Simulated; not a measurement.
# CH5ClO2Sn: single points with varied inputs, part 2 of 2

Gaussian basis; the settings change from run to run. Earlier steps stand in the parts before.

**6. B3LYP/def2-TZVP**

Contents of in.yaml:

```yaml
crystal:
  periodic: [false, false, false]
  atoms:
    - {symbol: C, position_ang: [-1.461659, -0.727371, -0.448459]}
    - {symbol: Sn, position_ang: [0.294587, 0.299142, 0.102407]}
    - {symbol: O, position_ang: [1.348376, -0.577670, 1.494025]}
    - {symbol: O, position_ang: [1.433358, 0.476761, -1.466851]}
    - {symbol: Cl, position_ang: [-0.118576, 2.427657, 0.966685]}
    - {symbol: H, position_ang: [-1.841634, -0.299088, -1.374575]}
    - {symbol: H, position_ang: [-2.201011, -0.623333, 0.343517]}
    - {symbol: H, position_ang: [-1.218243, -1.778623, -0.597270]}
    - {symbol: H, position_ang: [1.517239, 0.002508, 2.241422]}
    - {symbol: H, position_ang: [2.330764, 0.748919, -1.257900]}
basis:
  gaussian: {orbitals: def2-TZVP}
hamiltonian: {xc: {name: B3LYP}}
output: {forces: true}
```

On the command line:

```console
$ dft run in.yaml --threads 4 --pin off --events-out ev --progress --plain --max-ram 10444MiB
```

The program printed:

```text
Functional definition: B3LYP
  name "B3LYP"
  cite "Stephens, Devlin, Chabalowski & Frisch, J. Phys. Chem. 98, 11623 (1994) doi:10.1021/j100096a001"
  cite "Becke, Phys. Rev. A 38, 3098 (1988) doi:10.1103/PhysRevA.38.3098"
  cite "Lee, Yang & Parr, Phys. Rev. B 37, 785 (1988) doi:10.1103/PhysRevB.37.785"
  cite "Vosko, Wilk & Nusair, Can. J. Phys. 58, 1200 (1980) doi:10.1139/p80-159"
  parameter a0 = 0.2
  parameter ax = 0.72
  parameter ac = 0.81
  exchange = (1 - a0 - ax)*slater_x + ax*b88_x + a0*exact_x
  correlation = (1 - ac)*vwn_rpa_c + ac*lyp_c
1397 factors; their error is unknown
mean field evaluation 1: about -23557.3081 eV, gradient 9.8e1 eV
mean field evaluation 2: about -23513.7108 eV, gradient 1.7e2 eV
mean field evaluation 4: about -23574.1501 eV, gradient 1.1e1 eV
mean field evaluation 8: about -23574.4158 eV, gradient 2.7e-1 eV
mean field evaluation 16: about -23574.4984 eV, gradient 3.8e-4 eV
mean field -23574.49842962 eV, -866.3468379196 hartree, gradient 3.2e-5 eV, S^2 0.000000; 0 other end points of the search recorded, 0 dependent functions left out
the calculation of the forces begins
reference -23574.49872382 eV, -866.3468487311 hartree; 33, 33 occupied and 177, 177 virtual orbitals, 1397 factors
Total energy: -23574.49872382 eV, -866.3468487311 hartree
Atom 0 at    -1.461659    -0.727371    -0.448459 Å, force    -0.268668    -0.173325    -0.094966 eV/Å
Atom 1 at     0.294587     0.299142     0.102407 Å, force    -0.121774    -0.021744    -0.014431 eV/Å
Atom 2 at     1.348376    -0.577670     1.494025 Å, force     0.167976    -0.229497     0.158870 eV/Å
Atom 3 at     1.433358     0.476761    -1.466851 Å, force     0.100774    -0.011597    -0.307136 eV/Å
Atom 4 at    -0.118576     2.427657     0.966685 Å, force    -0.070654     0.346353     0.136946 eV/Å
Atom 5 at    -1.841634    -0.299088    -1.374575 Å, force     0.004150    -0.022664     0.030804 eV/Å
Atom 6 at    -2.201011    -0.623333     0.343517 Å, force     0.018819    -0.010159    -0.032155 eV/Å
Atom 7 at    -1.218243    -1.778623    -0.597270 Å, force    -0.021939     0.032255     0.002803 eV/Å
Atom 8 at     1.517239     0.002508     2.241422 Å, force     0.046257     0.051590     0.126581 eV/Å
Atom 9 at     2.330764     0.748919    -1.257900 Å, force     0.145060     0.038788    -0.007316 eV/Å
Dipole moment:    -0.181736    -0.191667     0.060938 e Å
```

It took 2.2 s on 4 threads of Intel Xeon 6975P-C, shared host; peak memory 0.61 GiB.

Largest force 0.379 eV/Å, dipole 1.30 D.

**7. B3LYP5/def2-SVP**

This run has charge +1, multiplicity 2.

Edit in.yaml of step 6 so:

```diff
@@ -14,4 +14,6 @@
 basis:
-  gaussian: {orbitals: def2-TZVP}
-hamiltonian: {xc: {name: B3LYP}}
+  gaussian: {orbitals: def2-SVP}
+total_charge: 1
+magnetization: {spin_polarized: true, initial_magnetization: 1}
+hamiltonian: {xc: {name: B3LYP5}}
 output: {forces: true}
```

Same command.

The program printed:

```text
Functional definition: B3LYP5
  name "B3LYP5"
  cite "Stephens, Devlin, Chabalowski & Frisch, J. Phys. Chem. 98, 11623 (1994) doi:10.1021/j100096a001"
  cite "Becke, Phys. Rev. A 38, 3098 (1988) doi:10.1103/PhysRevA.38.3098"
  cite "Lee, Yang & Parr, Phys. Rev. B 37, 785 (1988) doi:10.1103/PhysRevB.37.785"
  cite "Vosko, Wilk & Nusair, Can. J. Phys. 58, 1200 (1980) doi:10.1139/p80-159"
  parameter a0 = 0.2
  parameter ax = 0.72
  parameter ac = 0.81
  exchange = (1 - a0 - ax)*slater_x + ax*b88_x + a0*exact_x
  correlation = (1 - ac)*vwn5_c + ac*lyp_c
1165 factors; integrals over basis functions are off by at most 1.2e-3 eV
mean field evaluation 1: about -23519.4906 eV, gradient 7.9e1 eV
mean field evaluation 2: about -23390.6174 eV, gradient 1.7e2 eV
mean field evaluation 4: about -23540.1344 eV, gradient 3.3e1 eV
mean field evaluation 8: about -23545.7534 eV, gradient 1.8e0 eV
mean field evaluation 16: about -23545.9319 eV, gradient 1.0e-1 eV
mean field evaluation 32: about -23545.9345 eV, gradient 6.0e-3 eV
mean field evaluation 64: about -23545.4730 eV, gradient 6.3e0 eV
mean field -23545.93453492 eV, -865.2971341505 hartree, gradient 7.0e-6 eV, S^2 0.759057; 8 other end points of the search recorded, 0 dependent functions left out
the calculation of the forces begins
reference -23545.93478722 eV, -865.2971434224 hartree; 33, 32 occupied and 78, 79 virtual orbitals, 1165 factors
Total energy: -23545.93478722 eV, -865.2971434224 hartree
Atom 0 at    -1.461659    -0.727371    -0.448459 Å, force    -1.006608    -0.689436    -0.238125 eV/Å
Atom 1 at     0.294587     0.299142     0.102407 Å, force    -1.046231     0.549687     0.074734 eV/Å
Atom 2 at     1.348376    -0.577670     1.494025 Å, force     0.507701    -0.860577     0.093812 eV/Å
Atom 3 at     1.433358     0.476761    -1.466851 Å, force     0.070195    -0.029587    -0.965133 eV/Å
Atom 4 at    -0.118576     2.427657     0.966685 Å, force    -0.124384     0.390223     0.125800 eV/Å
Atom 5 at    -1.841634    -0.299088    -1.374575 Å, force     0.116300     0.393757    -0.368797 eV/Å
Atom 6 at    -2.201011    -0.623333     0.343517 Å, force    -0.099956     0.178057     0.427680 eV/Å
Atom 7 at    -1.218243    -1.778623    -0.597270 Å, force     0.355117    -0.343881     0.018430 eV/Å
Atom 8 at     1.517239     0.002508     2.241422 Å, force     0.317759     0.302936     0.874265 eV/Å
Atom 9 at     2.330764     0.748919    -1.257900 Å, force     0.910107     0.108821    -0.042667 eV/Å
Dipole moment:    -0.070687    -0.252787     0.097625 e Å
```

Wall time 6 s (4 threads of Intel Xeon 6975P-C, shared host).

Largest force 1.243 eV/Å, ⟨S²⟩ 0.759.

**8. HF/def2-TZVPP**

This run has multiplicity 3.

Edit in.yaml of step 7 so:

```diff
@@ -14,6 +14,4 @@
 basis:
-  gaussian: {orbitals: def2-SVP}
-total_charge: 1
-magnetization: {spin_polarized: true, initial_magnetization: 1}
-hamiltonian: {xc: {name: B3LYP5}}
-output: {forces: true}
+  gaussian: {orbitals: def2-TZVPP}
+magnetization: {spin_polarized: true, initial_magnetization: 2}
+hamiltonian: {xc: {name: HF}}
```

Launched as before.

The program printed:

```text
Functional definition: HF
  name "HF"
  cite "Fock, Z. Phys. 61, 126 (1930) doi:10.1007/BF01340294"
  parent pbe
  exchange = exact_x
  correlation = 0
1785 factors; their error is unknown
mean field evaluation 1: about -23483.9415 eV, gradient 4.2e1 eV
mean field evaluation 2: about -23486.4310 eV, gradient 3.5e1 eV
mean field evaluation 4: about -23490.8366 eV, gradient 2.0e0 eV
mean field evaluation 8: about -23491.1028 eV, gradient 9.2e-1 eV
mean field evaluation 16: about -23491.2363 eV, gradient 1.2e-1 eV
mean field evaluation 32: about -23491.7044 eV, gradient 6.8e-1 eV
mean field evaluation 64: about -23491.1374 eV, gradient 2.9e0 eV
mean field evaluation 96: about -23491.7000 eV, gradient 5.8e-1 eV
mean field evaluation 128: about -23491.0505 eV, gradient 7.1e0 eV
mean field evaluation 160: about -23491.0261 eV, gradient 1.4e0 eV
mean field evaluation 192: about -23489.6444 eV, gradient 1.2e0 eV
mean field evaluation 224: about -23492.4350 eV, gradient 1.9e0 eV
mean field evaluation 256: about -23492.5931 eV, gradient 5.2e-1 eV
mean field evaluation 288: about -23489.4127 eV, gradient 1.6e0 eV
mean field evaluation 320: about -23491.6766 eV, gradient 2.4e0 eV
mean field evaluation 352: about -23492.3601 eV, gradient 7.8e-1 eV
mean field evaluation 384: about -23492.6141 eV, gradient 2.1e-1 eV
mean field evaluation 416: about -23491.5950 eV, gradient 1.0e0 eV
mean field evaluation 448: about -23489.0770 eV, gradient 6.3e0 eV
mean field evaluation 480: about -23491.2364 eV, gradient 9.7e-2 eV
mean field -23492.62008951 eV, -863.3378644198 hartree, gradient 3.2e-5 eV, S^2 2.013673; 3 other end points of the search recorded, 0 dependent functions left out
reference -23492.62008951 eV, -863.3378644198 hartree; 34, 32 occupied and 221, 223 virtual orbitals, 1785 factors
Total energy: -23492.62008951 eV, -863.3378644198 hartree
```

Run time: 47 s. Hardware: 4 threads of Intel Xeon 6975P-C, shared host; peak memory 1.4 GiB.

⟨S²⟩ 2.014.

**9. PBEsol/def2-TZVPP**

Options: a grid of angular degree 23.

Edit in.yaml of step 8 so:

```diff
@@ -14,4 +14,3 @@
 basis:
-  gaussian: {orbitals: def2-TZVPP}
-magnetization: {spin_polarized: true, initial_magnetization: 2}
-hamiltonian: {xc: {name: HF}}
+  gaussian: {orbitals: def2-TZVPP, final_grid: {core_spheres: 8, valence_spheres: 7, degree: 23}}
+hamiltonian: {xc: {name: PBEsol}}
```

Same command.

The program printed:

```text
Functional definition: PBEsol
  name "PBEsol"
  cite "Perdew et al., Phys. Rev. Lett. 100, 136406 (2008) doi:10.1103/PhysRevLett.100.136406"
  cite "Perdew, Burke & Ernzerhof, Phys. Rev. Lett. 77, 3865 (1996) doi:10.1103/PhysRevLett.77.3865"
  parent pbesol
  exchange = pbesol_x
  correlation = pbesol_c
1459 factors; their error is unknown
mean field evaluation 1: about -23496.8061 eV, gradient 1.1e2 eV
mean field evaluation 2: about -23397.0804 eV, gradient 2.3e2 eV
mean field evaluation 4: about -23516.5965 eV, gradient 2.2e1 eV
mean field evaluation 8: about -23517.7038 eV, gradient 3.5e-1 eV
mean field evaluation 16: about -23517.6846 eV, gradient 9.3e-4 eV
mean field -23517.68462958 eV, -864.2589692781 hartree, gradient 8.1e-5 eV, S^2 0.000000; 0 other end points of the search recorded, 0 dependent functions left out
reference -23517.68468276 eV, -864.2589712321 hartree; 33, 33 occupied and 222, 222 virtual orbitals, 1459 factors
Total energy: -23517.68468276 eV, -864.2589712321 hartree
```

Wall time 0.9 s (4 threads of Intel Xeon 6975P-C, shared host).

**10. The runs in one table**

```csv
level,charge,multiplicity,geometry,functions,energy (eV),time
CAM-B3LYP/def2-SVP,0,3,scaled,111,-23548.245,7.5 s
MP2/def2-TZVPD,0,1,relaxed,264,-23536.370,11 s
PBE0-DH/def2-SVPD,0,1,"relaxed, point charge",165,-23548.633,1.5 s
r2SCAN50/def2-SVPD,0,1,relaxed,165,-23557.227,10 s
B3LYP/def2-TZVP,0,1,relaxed,210,-23574.499,2.2 s
B3LYP5/def2-SVP,1,2,relaxed,111,-23545.935,6 s
HF/def2-TZVPP,0,3,relaxed,255,-23492.620,47 s
PBEsol/def2-TZVPP,0,1,relaxed,255,-23517.685,0.9 s
```

**11. What came out**

What follows sums up all 2 parts.

```
                                         quantity                     value
                                             runs                         8
                                         quickest  PBEsol/def2-TZVPP, 0.9 s
                                          slowest       HF/def2-TZVPP, 47 s
spread of total energies, same state and geometry                   56.8 eV
                  dipole, same state and geometry            1.30 to 1.48 D
```

In words: HF/def2-TZVPP took 52 times as long as PBEsol/def2-TZVPP. The jobs differ in tasks and options as well as level. Total energies at one charge and spin differ by 57 eV between levels, so only differences within one level mean anything. At the PBE0-D4/def2-TZVP geometry and in the same state, the sound runs without point charges leave forces up to 0.66 eV/Å (r2SCAN50/def2-SVPD). At that geometry and state the dipole changes by 14 % between the lowest and highest value.
